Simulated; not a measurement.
# TaO3: tests of the settings, part 3 of 4

Aim, for TaO3: sweep the fraction of exact exchange in HSE06.

DFT PBE, scalar-relativistic, plane waves, PAW for the base; runs at other levels say so in their headings and inputs. The steps go on from the part before. Steps at another level of theory say so in their titles or inputs.

### Step 5. Fraction of exact exchange in HSE06 set to 0.35

Input file input.yaml:

```yaml
crystal:
  lattice:
    - [3.96034437, 0.0, 0.0]
    - [0.0, 3.96034437, 0.0]
    - [0.0, 0.0, 3.96034437]
  atoms:
    - { symbol: Ta, position: [0.5, 0.5, 0.5] }
    - { symbol: O, position: [0.0, 0.5, 0.5], spin: 0.35 }
    - { symbol: O, position: [0.5, 0.5, 0.0], spin: 0.35 }
    - { symbol: O, position: [0.5, 0.0, 0.5], spin: 0.35 }
basis:
  ecutwfc: 420
kpoints:
  mp_grid: { grid: [6, 6, 6] }
hamiltonian:
  xc: { preset: hse06, exx: 0.35 }
scf:
  occupations: { method: gaussian, width: 0.1 }
output:
  forces: true
  stress: true
  eigenvalues: true
  populations: true
magnetization:
  spin_polarized: true
```

Started as:

```
> dft run input.yaml --threads 1 --pin off --max-ram 2560MiB --backend cpu --events-out ev --progress --plain --runs-dir out
```

Standard output:

```text
Warning: output.stress: scf.convergence.dr2_threshold = 1e-7 eV (the SCF's general default) is looser than the 4e-10 eV advised for a printed stress (1e-10 eV for each atom of the cell: 4). What an SCF threshold leaves in a stress goes as its square root, and in the free energy as the threshold itself, and one threshold admits the most on a small cell: of the crystals measured, under no hybrid functional and no lock of the moments, on runs that ended without the residual-converged pass, on stresses that held no estimate of that error, the worst erred by over 100 MPa in a component at 1e-7 eV an atom and by under 5 at 1e-10. Set scf.convergence.dr2_threshold to 4e-10 eV or tighter. The threshold is an SCF's pass mark: one that does not reach it within its budget of iterations ends unconverged, or closes short of it on a stop that the run arms, and scf.convergence.dr2_threshold's page says what that costs each kind of run
Warning: output.stress: scf.exx.energy_threshold = 1e-6 eV is looser than the 4e-8 eV advised for a stress under a hybrid functional (1e-8 eV for each atom of the cell: 4). Every SCF of the exchange loop can meet its threshold on dr2 while the loop round them stops early: no threshold on dr2 bounds what that leaves in the stress. Set scf.exx.energy_threshold to 4e-8 eV or tighter. The threshold is the loop's pass mark: a loop that does not reach it within its budget of cycles ends unconverged, and scf.exx.energy_threshold's page has the law
Warning: RAYON_NUM_THREADS=1 ignored (pool sized by the plan → 1); use --threads N
[... 5 set-up lines as earlier in the session ...]
  parameter a_1 = 0.35
[... 3 set-up lines as earlier in the session ...]
Crystal: 4 atoms, lattice volume = 62.115 Å³
Basis set: ecut = 420 eV, 1213 PW (Γ), exchange–correlation on 54×54×54 points (8 copies of the dense FFT grid, shifted against one another)
Bands: 21, of which v1, the nominal top of the filled ones, is band 16 counted from 1 (15 counted from 0)
[... 2 set-up lines as earlier in the session ...]
Magnetic group: BNS 221.92 (UNI 1594), of the structure as read, at distance tolerance 4.0e-5 Å
k-points: 20 of 216
[... 8 set-up lines as earlier in the session ...]
Starting moments: Σ|m| = 1.05 μB on 3 of 4 sites
[... 1 set-up line as earlier in the session ...]
Functional: x = pbe(κ = 0.804, μ = 0.2195149727645171), c = pbe(β = 0.06672455060314922), warm-up for x = pbe(κ = 0.804, μ = 0.2195149727645171) + 0.35 (exact − pbe) at short range (hse, ω = 0.20786987370883472 Å⁻¹), c = pbe(β = 0.06672455060314922)
iter 1 solved again at ethr=4.87e-3 eV; its pass at ethr=1.00e-1 eV (dr2=1.51e0 eV) is discarded
SCF iter   1: F=—  HF=-11636.463178 eV  |F-HF|=—  |Δ(HF+E_count)|=         —  Δρ=3.41e-2 (↑2.43e-2 ↓3.41e-2)  dr2=1.50e0  dr2_m=3.85e-2  M=0.733 μB ∫|m|=0.866 μB  β_m=0.30  ethr=4.87e-3  ⟨swp⟩=3.1  Hψ=4229  notcnv=0
preconditioner: auto → Kerker (q_TF=auto, 2.430 Å⁻¹)  [metal: Δε(μ)=0.037 eV  Ē_g=12.472 eV  σ=0.100 eV  W_gap=0.20  n_scr=18 (ndim 8)  ℏωp=22.6 eV  f_vac=0.131  D(μ)=2.93/eV (n_scr^D=26)]
spin=Collinear: Kerker preconditioning applied to the charge; magnetization (m = ρ↑ − ρ↓) channel mixes plain (no charge-response kernel on spin).
SCF iter   2: F=—  HF=-11636.286700 eV  |F-HF|=—  |Δ(HF+E_count)|=   1.76e-1  Δρ=2.41e-2 (↑1.72e-2 ↓2.41e-2)  dr2=7.35e-1  dr2_m=2.03e-2  M=0.712 μB ∫|m|=0.857 μB  β_m=0.30  ethr=4.84e-3  ⟨swp⟩=2.2  Hψ=1675  notcnv=0
SCF iter   3: F=—  HF=-11636.164525 eV  |F-HF|=—  |Δ(HF+E_count)|=   1.22e-1  Δρ=1.12e-2 (↑9.60e-3 ↓1.12e-2)  dr2=2.04e-1  dr2_m=1.17e-2  M=0.683 μB ∫|m|=0.833 μB  β_m=0.30  ethr=2.37e-3  ⟨swp⟩=3.8  Hψ=1835  notcnv=0  defer=10
SCF iter   4: F=—  HF=-11636.129757 eV  |F-HF|=—  |Δ(HF+E_count)|=   3.48e-2  Δρ=5.11e-3 (↑5.11e-3 ↓4.48e-3)  dr2=3.76e-2  dr2_m=6.12e-3  M=0.687 μB ∫|m|=0.830 μB  β_m=0.30  ethr=6.58e-4  ⟨swp⟩=3.5  Hψ=1758  notcnv=0  defer=10
SCF iter   5: F=—  HF=-11636.130604 eV  |F-HF|=—  |Δ(HF+E_count)|=   8.47e-4  Δρ=4.33e-3 (↑4.33e-3 ↓3.00e-3)  dr2=2.24e-2  dr2_m=3.29e-3  M=0.680 μB ∫|m|=0.826 μB  β_m=0.30  ethr=1.21e-4  ⟨swp⟩=2.3  Hψ=1519  notcnv=0  defer=6
iter 6 solved again at ethr=7.20e-6 eV; its pass at ethr=7.22e-5 eV (dr2=2.23e-3 eV) is discarded
SCF iter   6: F=—  HF=-11636.142177 eV  |F-HF|=—  |Δ(HF+E_count)|=   1.16e-2  Δρ=2.50e-3 (↑1.79e-3 ↓2.50e-3)  dr2=2.26e-3  dr2_m=1.82e-3  M=0.672 μB ∫|m|=0.817 μB  β_m=0.30  ethr=7.20e-6  ⟨swp⟩=2.4  Hψ=3219  notcnv=0
SCF iter   7: F=—  HF=-11636.144826 eV  |F-HF|=—  |Δ(HF+E_count)|=   2.65e-3  Δρ=1.98e-3 (↑1.21e-3 ↓1.98e-3)  dr2=1.17e-3  dr2_m=9.76e-4  M=0.670 μB ∫|m|=0.814 μB  β_m=0.30  ethr=7.20e-6  ⟨swp⟩=2.2  Hψ=1483  notcnv=0
SCF iter   8: F=—  HF=-11636.149502 eV  |F-HF|=—  |Δ(HF+E_count)|=   4.68e-3  Δρ=1.05e-3 (↑1.05e-3 ↓9.69e-4)  dr2=7.13e-5  dr2_m=5.49e-4  M=0.667 μB ∫|m|=0.812 μB  β_m=0.30  ethr=3.77e-6  ⟨swp⟩=3.3  Hψ=1819  notcnv=0
Mixer restart at iter 8: flushing history
spin-set hold released at iteration 8 (site moments contracting): the magnetisation degrees of freedom join the quasi-Newton model from the next iteration; the mixer history was flushed
SCF iter   9: F=—  HF=-11636.149799 eV  |F-HF|=—  |Δ(HF+E_count)|=   2.98e-4  Δρ=7.90e-4 (↑7.90e-4 ↓7.11e-4)  dr2=3.60e-5  dr2_m=3.05e-4  M=0.665 μB ∫|m|=0.809 μB  β_m=0.65  ethr=2.30e-7  ⟨swp⟩=3.0  Hψ=1598  notcnv=0
SCF iter  10: F=—  HF=-11636.150232 eV  |F-HF|=—  |Δ(HF+E_count)|=   4.33e-4  Δρ=1.71e-4 (↑1.29e-4 ↓1.71e-4)  dr2=4.55e-6  dr2_m=1.21e-5  M=0.657 μB ∫|m|=0.800 μB  β_m=0.82  ethr=1.16e-7  ⟨swp⟩=4.6  Hψ=2098  notcnv=0
SCF iter  11: F=—  HF=-11636.150253 eV  |F-HF|=—  |Δ(HF+E_count)|=   2.10e-5  Δρ=1.69e-4 (↑1.69e-4 ↓1.14e-4)  dr2=2.32e-6  dr2_m=1.12e-5  M=0.652 μB ∫|m|=0.795 μB  β_m=0.91  ethr=1.47e-8  ⟨swp⟩=3.5  Hψ=1814  notcnv=0
SCF iter  12: F=—  HF=-11636.150281 eV  |F-HF|=—  |Δ(HF+E_count)|=   2.82e-5  Δρ=1.46e-4 (↑1.26e-4 ↓1.46e-4)  dr2=8.46e-7  dr2_m=1.04e-5  M=0.639 μB ∫|m|=0.779 μB  β_m=0.96  ethr=7.48e-9  ⟨swp⟩=4.5  Hψ=2217  notcnv=0
SCF iter  13: F=—  HF=-11636.150292 eV  |F-HF|=—  |Δ(HF+E_count)|=   1.09e-5  Δρ=1.42e-4 (↑1.42e-4 ↓1.34e-4)  dr2=1.80e-7  dr2_m=1.09e-5  M=0.634 μB ∫|m|=0.772 μB  β_m=0.98  ethr=2.73e-9  ⟨swp⟩=4.0  Hψ=2112  notcnv=0  defer=1
SCF iter  14: F=—  HF=-11636.150299 eV  |F-HF|=—  |Δ(HF+E_count)|=   6.37e-6  Δρ=1.43e-4 (↑1.43e-4 ↓1.34e-4)  dr2=9.28e-8  dr2_m=1.09e-5  M=0.631 μB ∫|m|=0.769 μB  β_m=0.01  ethr=5.80e-10  ⟨swp⟩=4.0  Hψ=2200  notcnv=0
SCF iter  15: F=—  HF=-11636.150302 eV  |F-HF|=—  |Δ(HF+E_count)|=   3.08e-6  Δρ=1.39e-4 (↑1.27e-4 ↓1.39e-4)  dr2=2.60e-7  dr2_m=9.99e-6  M=0.629 μB ∫|m|=0.766 μB  β_m=0.01  ethr=2.99e-10  ⟨swp⟩=5.0  Hψ=2493  notcnv=0
SCF iter  16: F=—  HF=-11636.150309 eV  |F-HF|=—  |Δ(HF+E_count)|=   7.57e-6  Δρ=1.66e-4 (↑1.20e-4 ↓1.66e-4)  dr2=6.75e-6  dr2_m=1.02e-5  M=0.626 μB ∫|m|=0.762 μB  β_m=0.01  ethr=2.99e-10  ⟨swp⟩=5.0  Hψ=2607  notcnv=0
SCF iter  17: F=—  HF=-11636.150321 eV  |F-HF|=—  |Δ(HF+E_count)|=   1.15e-5  Δρ=1.70e-4 (↑1.27e-4 ↓1.70e-4)  dr2=3.53e-6  dr2_m=1.09e-5  M=0.618 μB ∫|m|=0.753 μB  β_m=0.07  ethr=2.99e-10  ⟨swp⟩=5.0  Hψ=2743  notcnv=0  defer=1
SCF iter  18: F=—  HF=-11636.150374 eV  |F-HF|=—  |Δ(HF+E_count)|=   5.29e-5  Δρ=7.82e-5 (↑7.82e-5 ↓4.93e-5)  dr2=1.66e-6  dr2_m=1.65e-6  M=0.572 μB ∫|m|=0.696 μB  β_m=0.14  ethr=2.99e-10  ⟨swp⟩=6.0  Hψ=3461  notcnv=0
SCF iter  19: F=—  HF=-11636.150370 eV  |F-HF|=—  |Δ(HF+E_count)|=   3.87e-6  Δρ=6.04e-5 (↑5.79e-5 ↓6.04e-5)  dr2=4.78e-8  dr2_m=1.96e-6  M=0.588 μB ∫|m|=0.717 μB  β_m=0.57  ethr=2.99e-10  ⟨swp⟩=6.0  Hψ=3028  notcnv=0
SCF iter  20: F=—  HF=-11636.150365 eV  |F-HF|=—  |Δ(HF+E_count)|=   4.89e-6  Δρ=9.74e-5 (↑9.74e-5 ↓8.64e-5)  dr2=5.11e-8  dr2_m=4.79e-6  M=0.563 μB ∫|m|=0.685 μB  β_m=0.67  ethr=1.54e-10  ⟨swp⟩=6.0  Hψ=3428  notcnv=0  recentre
SCF iter  21: F=—  HF=-11636.150365 eV  |F-HF|=—  |Δ(HF+E_count)|=   6.02e-7  Δρ=7.21e-5 (↑7.21e-5 ↓7.06e-5)  dr2=9.41e-9  dr2_m=2.89e-6  M=0.592 μB ∫|m|=0.722 μB  β_m=0.60  ethr=1.54e-10  ⟨swp⟩=6.0  Hψ=3446  notcnv=0
SCF iter  22: F=—  HF=-11636.150376 eV  |F-HF|=—  |Δ(HF+E_count)|=   1.03e-5  Δρ=4.64e-6 (↑4.64e-6 ↓3.62e-6)  dr2=3.21e-9  dr2_m=9.43e-9  M=0.577 μB ∫|m|=0.703 μB  β_m=0.73  ethr=3.03e-11  ⟨swp⟩=6.0  Hψ=3481  notcnv=0
SCF iter  23: F=—  HF=-11636.150376 eV  |F-HF|=—  |Δ(HF+E_count)|=   2.52e-8  Δρ=8.18e-7 (↑8.18e-7 ↓5.41e-7)  dr2=1.29e-9  dr2_m=1.55e-10  M=0.577 μB ∫|m|=0.702 μB  β_m=0.87  ethr=1.04e-11  ⟨swp⟩=4.9  Hψ=2394  notcnv=0
SCF iter  24: F=—  HF=-11636.150376 eV  |F-HF|=—  |Δ(HF+E_count)|=   5.55e-9  Δρ=2.02e-6 (↑2.02e-6 ↓2.00e-6)  dr2=1.28e-10  dr2_m=2.29e-9  M=0.576 μB ∫|m|=0.701 μB  β_m=0.93  ethr=4.17e-12  ⟨swp⟩=5.0  Hψ=2485  notcnv=0
SCF iter  25: F=-11636.150376 eV  HF=-11636.150376 eV  |F-HF|=1.86e-10  |Δ(HF+E_count)|=   5.08e-9  Δρ=1.02e-6 (↑1.02e-6 ↓8.38e-7)  dr2=5.29e-11  dr2_m=4.85e-10  M=0.576 μB ∫|m|=0.701 μB  ethr=1.00e-12  ⟨swp⟩=5.0  Hψ=2436  notcnv=0
SCF 1 converged in 25 iterations: F = -11636.150376 eV  dr2 = 5.29e-11
[... 1 set-up line as earlier in the session ...]
Starting moments: Σ|m| = 1.05 μB on 3 of 4 sites; this step starts from the density that it was given
[... 1 set-up line as earlier in the session ...]
Functional: x = pbe(κ = 0.804, μ = 0.2195149727645171) + 0.35 (exact − pbe) at short range (hse, ω = 0.20786987370883472 Å⁻¹), c = pbe(β = 0.06672455060314922)
Exchange kernel: α = 0.3500, screened, ω = 0.2079 Å⁻¹, Wigner–Seitz truncation, v(0) = 1046.7513 eV·Å³, q-mesh 6×6×6, nearest image of the exchange supercell L = 23.76 Å, pair-density grid 20×20×20, without the augmentation charges, whose exchange is taken in its separable form by FFT convolution over the k-point mesh (sized by the pseudopotential files, 27×27×27 at the most), smooth part of the exact exchange by density-matrix convolution
Frozen-core exchange: fock
iter 1 solved again at ethr=4.51e-4 eV; its pass at ethr=1.00e-1 eV (dr2=1.40e-1 eV) is discarded
SCF iter   1: F=—  HF=-11634.991013 eV  |F-HF|=—  |Δ(HF+E_count)|=         —  Δρ=1.57e-2 (↑1.57e-2 ↓1.21e-2)  dr2=2.01e-1  dr2_m=8.52e-2  M=0.999 μB ∫|m|=1.163 μB  β_m=0.30  ethr=4.51e-4  ⟨swp⟩=4.3  Hψ=3828  notcnv=0
preconditioner: auto → none  [insulator: Δε(μ)=0.128 eV  Ē_g=15.395 eV  σ=0.100 eV  W_gap=0.51  n_scr=18 (ndim 8)  ℏωp=22.6 eV  f_vac=0.217  D(μ)=1.74/eV (n_scr^D=18)]
SCF iter   2: F=—  HF=-11635.059737 eV  |F-HF|=—  |Δ(HF+E_count)|=   6.87e-2  Δρ=1.13e-2 (↑9.80e-3 ↓1.13e-2)  dr2=4.70e-2  dr2_m=5.38e-2  M=1.000 μB ∫|m|=1.219 μB  β_m=0.48  ethr=4.51e-4  ⟨swp⟩=2.8  Hψ=1758  notcnv=0
SCF iter   3: F=—  HF=-11635.082925 eV  |F-HF|=—  |Δ(HF+E_count)|=   2.32e-2  Δρ=5.76e-3 (↑5.76e-3 ↓4.90e-3)  dr2=5.36e-3  dr2_m=1.58e-2  M=1.000 μB ∫|m|=1.330 μB  β_m=0.61  ethr=1.05e-4  ⟨swp⟩=3.1  Hψ=2224  notcnv=0
SCF iter   4: F=—  HF=-11635.098253 eV  |F-HF|=—  |Δ(HF+E_count)|=   1.53e-2  Δρ=2.00e-3 (↑1.97e-3 ↓2.00e-3)  dr2=6.50e-4  dr2_m=2.21e-3  M=1.000 μB ∫|m|=1.435 μB  β_m=0.77  ethr=5.84e-6  ⟨swp⟩=4.0  Hψ=2393  notcnv=0
SCF iter   5: F=—  HF=-11635.101516 eV  |F-HF|=—  |Δ(HF+E_count)|=   3.26e-3  Δρ=4.72e-4 (↑4.72e-4 ↓4.03e-4)  dr2=4.76e-5  dr2_m=9.78e-5  M=1.000 μB ∫|m|=1.502 μB  β_m=0.88  ethr=4.56e-7  ⟨swp⟩=4.9  Hψ=2658  notcnv=0
SCF iter   6: F=-11635.101695 eV  HF=-11635.101697 eV  |F-HF|=1.62e-6  |Δ(HF+E_count)|=   1.80e-4  Δρ=7.67e-5 (↑5.89e-5 ↓7.67e-5)  dr2=3.08e-6  dr2_m=2.22e-6  M=1.000 μB ∫|m|=1.521 μB  ethr=6.39e-8  ⟨swp⟩=5.0  Hψ=2798  notcnv=0
SCF 2 stopped early in 6 iterations: F = -11635.101695 eV  dr2 = 3.08e-6
hybrid outer 1: dexx = +2.109e-1 eV, tail = 5.48e-4 eV
Exchange kernel: α = 0.3500, screened, ω = 0.2079 Å⁻¹, Wigner–Seitz truncation, v(0) = 1046.7513 eV·Å³, q-mesh 6×6×6, nearest image of the exchange supercell L = 23.76 Å, pair-density grid 20×20×20, without the augmentation charges, whose exchange is taken in its separable form by FFT convolution over the k-point mesh (sized by the pseudopotential files, 27×27×27 at the most), smooth part of the exact exchange by density-matrix convolution
Frozen-core exchange: fock
SCF iter   1: F=—  HF=-11635.102157 eV  |F-HF|=—  |Δ(HF+E_count)|=         —  Δρ=1.15e-4 (↑1.15e-4 ↓9.57e-5)  dr2=2.75e-6  dr2_m=4.79e-6  M=1.000 μB ∫|m|=1.520 μB  β_m=0.30  ethr=8.83e-6  ⟨swp⟩=3.2  Hψ=2024  notcnv=0
preconditioner: auto → none  [metal: Δε(μ)=0.144 eV  Ē_g=15.261 eV  σ=0.100 eV  W_gap=0.50  n_scr=18 (ndim 8)  ℏωp=22.6 eV  f_vac=0.221  D(μ)=1.26/eV (n_scr^D=6)]
SCF iter   2: F=—  HF=-11635.102167 eV  |F-HF|=—  |Δ(HF+E_count)|=   9.53e-6  Δρ=8.56e-5 (↑8.56e-5 ↓7.43e-5)  dr2=1.87e-6  dr2_m=2.42e-6  M=1.000 μB ∫|m|=1.521 μB  β_m=0.58  ethr=7.18e-9  ⟨swp⟩=4.4  Hψ=2328  notcnv=0  defer=1
SCF iter   3: F=—  HF=-11635.102169 eV  |F-HF|=—  |Δ(HF+E_count)|=   1.87e-6  Δρ=2.38e-5 (↑1.90e-5 ↓2.38e-5)  dr2=6.97e-7  dr2_m=7.34e-8  M=1.000 μB ∫|m|=1.521 μB  β_m=0.56  ethr=5.89e-9  ⟨swp⟩=3.8  Hψ=2030  notcnv=0  defer=1
SCF iter   4: F=—  HF=-11635.102169 eV  |F-HF|=—  |Δ(HF+E_count)|=   1.63e-7  Δρ=6.45e-6 (↑6.34e-6 ↓6.45e-6)  dr2=3.66e-8  dr2_m=9.65e-9  M=1.000 μB ∫|m|=1.521 μB  β_m=0.59  ethr=2.05e-9  ⟨swp⟩=3.5  Hψ=1637  notcnv=0  defer=1
SCF iter   5: F=—  HF=-11635.102169 eV  |F-HF|=—  |Δ(HF+E_count)|=   2.78e-8  Δρ=3.96e-6 (↑3.09e-6 ↓3.96e-6)  dr2=1.34e-8  dr2_m=3.25e-9  M=1.000 μB ∫|m|=1.521 μB  β_m=0.79  ethr=8.49e-11  ⟨swp⟩=4.5  Hψ=2256  notcnv=0  defer=1
SCF iter   6: F=-11635.102169 eV  HF=-11635.102169 eV  |F-HF|=5.69e-9  |Δ(HF+E_count)|=  4.18e-11  Δρ=2.29e-6 (↑2.13e-6 ↓2.29e-6)  dr2=6.54e-9  dr2_m=4.57e-10  M=1.000 μB ∫|m|=1.521 μB  ethr=4.12e-11  ⟨swp⟩=3.8  Hψ=1926  notcnv=0  defer=2
SCF 3 converged in 6 iterations: F = -11635.102169 eV  dr2 = 6.54e-9
  Residual-converged pass: ⟨swp⟩=2.6  Hψ=1474  notcnv=0  max |occ|·‖R‖ = 2.4e-6 eV (tolerance 2.4e-6 eV)  dr2=6.61e-9  dr2_m=4.54e-10  dr2_onsite=5.38e-10  max |Δocc| = 8.2e-13
hybrid outer 2: dexx = +1.187e-5 eV, tail = 8.02e-7 eV, Δε = 7.63e-3 eV (about 3.37e-4 eV left of the loop's levels)
Exchange kernel: α = 0.3500, screened, ω = 0.2079 Å⁻¹, Wigner–Seitz truncation, v(0) = 1046.7513 eV·Å³, q-mesh 6×6×6, nearest image of the exchange supercell L = 23.76 Å, pair-density grid 20×20×20, without the augmentation charges, whose exchange is taken in its separable form by FFT convolution over the k-point mesh (sized by the pseudopotential files, 27×27×27 at the most), smooth part of the exact exchange by density-matrix convolution
Frozen-core exchange: fock
SCF iter   1: F=—  HF=-11635.102172 eV  |F-HF|=—  |Δ(HF+E_count)|=         —  Δρ=1.60e-5 (↑9.94e-6 ↓1.60e-5)  dr2=2.76e-8  dr2_m=9.42e-8  M=1.000 μB ∫|m|=1.521 μB  β_m=0.30  ethr=1.29e-8  ⟨swp⟩=4.0  Hψ=1939  notcnv=0
preconditioner: auto → none  [metal: Δε(μ)=0.144 eV  Ē_g=15.260 eV  σ=0.100 eV  W_gap=0.50  n_scr=18 (ndim 8)  ℏωp=22.6 eV  f_vac=0.221  D(μ)=1.26/eV (n_scr^D=6)]
SCF iter   2: F=—  HF=-11635.102173 eV  |F-HF|=—  |Δ(HF+E_count)|=   9.75e-8  Δρ=1.44e-5 (↑1.19e-5 ↓1.44e-5)  dr2=3.92e-9  dr2_m=9.74e-8  M=1.000 μB ∫|m|=1.521 μB  β_m=0.65  ethr=5.32e-11  ⟨swp⟩=4.1  Hψ=2221  notcnv=0  defer=2
SCF iter   3: F=—  HF=-11635.102173 eV  |F-HF|=—  |Δ(HF+E_count)|=   5.10e-8  Δρ=6.20e-6 (↑6.20e-6 ↓6.13e-6)  dr2=4.12e-10  dr2_m=2.15e-8  M=1.000 μB ∫|m|=1.521 μB  β_m=0.82  ethr=5.83e-12  ⟨swp⟩=4.4  Hψ=2525  notcnv=0  defer=2
SCF iter   4: F=-11635.102173 eV  HF=-11635.102173 eV  |F-HF|=1.03e-9  |Δ(HF+E_count)|=   1.07e-8  Δρ=1.48e-6 (↑1.42e-7 ↓1.48e-6)  dr2=1.27e-9  dr2_m=2.76e-10  M=1.000 μB ∫|m|=1.521 μB  ethr=1.09e-12 (applied; sched 1.00e-12)  ⟨swp⟩=4.6  Hψ=2631  notcnv=0
SCF 4 converged in 4 iterations: F = -11635.102173 eV  dr2 = 1.27e-9
  Residual-converged pass: ⟨swp⟩=1.1  Hψ=844  notcnv=0  max |occ|·‖R‖ = 2.4e-6 eV (tolerance 2.4e-6 eV)  dr2=1.27e-9  dr2_m=2.76e-10  dr2_onsite=1.24e-10  max |Δocc| = 7.0e-14
hybrid outer 3: dexx = +1.899e-7 eV, tail = 9.07e-9 eV, Δε = 1.14e-3 eV (about 9.68e-5 eV left of the loop's levels), ΔF = 7.26e-29 eV/Å (tail 3.89e-29)
this state was not tested for a lower state beside it, because the functional holds exact exchange (a hybrid, or Hartree-Fock), whose exchange loop this test does not read (fock_operator); the stability check (scf.self_checks: high) cannot read this state: a pseudopotential is PAW: the check reads norm-conserving sets alone
hybrid SCF converged: 3 outer / 16 inner (+25 warm-up), last move |dexx| = 1.90e-7 eV, tail = 9.07e-9 eV
Magnetization: 1.0000 μB (16.0000 up, 15.0000 down)
Absolute magnetization: 1.5213 μB (∫|ρ↑−ρ↓|, with the PAW one-centre terms)
Spin contamination: 0.0370 ħ² per cell (⟨S²⟩ above its minimum at these occupations)
Per-site moments (μB) at R_I (Å): [(-0.08492627420673517, 0.8168210263125001), (0.3881162645508858, 0.8168210263125001), (0.38811626455088577, 0.8168210263125001), (0.38811626455088555, 0.8168210263125001)]
Free energy (F): -11635.102173 eV
Frozen-core exchange: fock
Harris-Foulkes:  -11635.102173 eV  (|F-HF|=1.03e-9)
Internal energy: -11635.095854 eV  (E = F + TS)
E sigma→0 (E₀):  -11635.099013 eV
Entropy (-TS):   -0.006319 eV (-1.580 meV/atom)
Fermi energy:    3.345671 eV
--- Per-component energies (eV) ---
  E_band       = -438.038194
  E_kinetic    = 880.785963
  E_local      = -2559.175700  (includes V_loc(G=0)·N_el)
  E_nonlocal   = 156.200059
  E_hartree    = 934.677539
  E_xc         = -312.847296
  E_vxc        = -341.782355  (∫ρ·V_xc dr)
  E_exx        = -129.748898  (= α·E_x^exact, valence–valence)
  E_paw        = -8861.053570  (= ΣΔE_a)
  E_vpaw       = -183.931383  (= ΣTr[D̂ρ^β])
  E_aug_tail   = 0.007134  (compensation charges beyond the density's cutoff)
  E_ewald      = -1739.173883
  E_core_change = -4.767201  (= ΣΔE_core)
  E_smearing   = -0.006319  (= −TS)
  E_closure    = -0.000000  (closes the sum)
  Σ components = -11635.102173   (vs F -11635.102173, Δ=-3.64e-12)
--- Forces (eV/Å), atoms counted from 1 ---
  atom   1  Ta     0.00000000    -0.00000000     0.00000000
  atom   2  O      0.00000000     0.00000000     0.00000000
  atom   3  O      0.00000000     0.00000000     0.00000000
  atom   4  O     -0.00000000    -0.00000000    -0.00000000
  max |Σ_I F_I| component: 1.05e-28 eV/Å
--- Stress (GPa, compression-positive) ---
       -7.689098      -0.000000       0.000000
        0.000000      -7.689098       0.000000
        0.000000      -0.000000      -7.689098
  P = ⅓ Tr σ = -7.6891 GPa (-76.891 kbar)
--- Band table (eV; the first three rows and the last of 40) ---
  k-point 0 ↑: bands = ["-68.9343", "-33.4419", "-33.4419", "-33.4419", "-17.7181", "-17.0413", "-17.0413", "-0.5183", "-0.5183", "-0.5183", "0.9319", "0.9319", "0.9319", "1.3535", "1.3535", "1.3535", "7.6983", "7.6983", "7.6983", "11.4036", "12.0807"]
  k-point 1 ↑: bands = ["-68.9342", "-33.4771", "-33.4398", "-33.4398", "-17.6119", "-17.0374", "-16.8407", "-1.0990", "-0.5144", "-0.5144", "0.6307", "0.6685", "0.6685", "0.8732", "1.2796", "1.2796", "7.7164", "8.3560", "8.3560", "11.8026", "12.0885"]
  k-point 2 ↑: bands = ["-68.9338", "-33.5462", "-33.4355", "-33.4355", "-17.5051", "-17.0296", "-16.2709", "-2.7426", "-0.5089", "-0.5089", "0.0501", "0.1467", "0.1467", "0.7589", "1.2484", "1.2484", "7.7532", "9.6321", "9.6321", "12.1035", "12.7859"]
  k-point 19 ↓: bands = ["-69.0547", "-33.7299", "-33.7299", "-33.7299", "-14.7852", "-14.7852", "-14.7852", "-3.4010", "-3.4010", "-3.3177", "-1.3002", "-1.3002", "-1.3002", "4.5373", "4.5373", "4.5373", "12.2448", "12.2448", "12.2448", "14.0684", "18.6751"]
--- Löwdin populations: 4 sites ---
  site symbol       q [e]    m [muB]
     0     Ta     11.0045    -0.2848
     1      O      6.6165     0.4354
     2      O      6.6165     0.4354
     3      O      6.6165     0.4354
  spilling = 0.004716 (of n_electrons = 31.000000)
```

Wall time 61 s (1 thread of AMD EPYC 9R45 (Zen 5), shared host); peak memory 2.2 GiB.

Read-out: -2908.7748 eV/atom at zero smearing, pressure -7.69 GPa and no gap on the mesh. Site moments in spheres: Ta -0.08, O +0.39 (×3) μB; cell moment 1.00 μB. The log warns that the count of filled bands differs between k-points; that the state wasn't tested for a lower one.

(Continued in part 4 of 4.)
